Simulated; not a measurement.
# MoNH (triplet): inputs that go wrong at a displaced geometry (v1)

2 inputs are run for MoNH (triplet) as typed; the log has to tell whether the result can be used and what must change.

Program: an electronic-structure code, Gaussian basis. Level of theory: the settings change from run to run. These are calculated values, not measurements.

20 further runs of the same task are left out: 8 that didn't finish, 12 set aside as unsound or not needed.

### Step 1. What is computed

The geometry is a PBE0/def2-TZVP stationary point (not a proven minimum) with its atoms shifted at random (size 0.040 Å). No spin-orbit coupling is included. Elements past krypton take def2 core potentials.

3 atoms, charge 0, spin multiplicity 3.

Atoms are counted from 1 here; the program's logs count them from 0.

Bond lengths: Mo1–N2 1.683 Å, N2–H3 1.060 Å. Angles: Mo1–N2–H3 175.4°.

### Step 2. Attempt 1

Input file in.yaml:

```yaml
crystal:
  periodic: [false, false, false]
  atoms:
    - {symbol: Mo, position_ang: [-0.015433, -0.009008, 1.474073]}
    - {symbol: N, position_ang: [-0.016266, -0.025151, -0.208380]}
    - {symbol: H, position_ang: [0.031698, 0.034159, -1.265693]}
basis:
  gaussian: {orbitals: def2-SVP}
magnetization: {spin_polarized: false, initial_magnetization: 3}
correlation: {method: bccd, electrons: outside_noble_gas}
output: {forces: true}
```

Command:

```bash
dft run in.yaml --threads 1 --pin off --events-out ev --progress --plain --max-ram 2393MiB
```

The log of the run:

```text
Error: a molecule whose nuclei and cores have a total charge of 22 cannot have a net charge of 0 together with 3 unpaired electrons
```

Wall time 0.03 s (1 thread of Arm Neoverse V2, shared host).

Diagnosis: The run was refused. The number of unpaired electrons doesn't fit the electron count. To mend it, make charge and initial_magnetization agree.

### Step 3. Attempt 2

Input file in.yaml:

```yaml
crystal:
  periodic: [false, false, false]
  atoms:
    - {symbol: Mo, position_ang: [-0.015433, -0.009008, 1.474073]}
    - {symbol: N, position_ang: [-0.016266, -0.025151, -0.208380]}
    - {symbol: H, position_ang: [0.031698, 0.034159, -1.265693]}
basis:
  gaussian: {orbitals: def2-SVP}
magnetization: {spin_polarized: false, initial_magnetization: 2}
correlation: {method: ccsd_t, frozen_orbitals: {Mo: 0}}
accuracy: high
scf: {lower_state_search: off}
output: {forces: true}
```

The command is unchanged.

The log of the run:

```text
Functional definition: HF
  name "HF"
  cite "Fock, Z. Phys. 61, 126 (1930) doi:10.1007/BF01340294"
  parent pbe
  exchange = exact_x
  correlation = 0
these checks for a lower state are left out or cut short: starts, cluster_reference, orbital_swaps, neighbouring_geometries, increment
Error: "frozen_orbitals" has no count for N
```

It took 0.03 s on 1 thread of Arm Neoverse V2, shared host.

Diagnosis: The run was refused. The frozen-orbital counts are incomplete or too large. Cure: leave frozen_orbitals out, or give each element a count that its core has.

### Step 4. Summary

```csv
attempt,level,ended,cause,time
1,BCCD on ROHF/def2-SVP,refused,the number of unpaired electrons doesn't fit the electron count,0.03 s
2,CCSD(T) on ROHF/def2-SVP,refused,the frozen-orbital counts are incomplete or too large,0.03 s
```

2 refused.
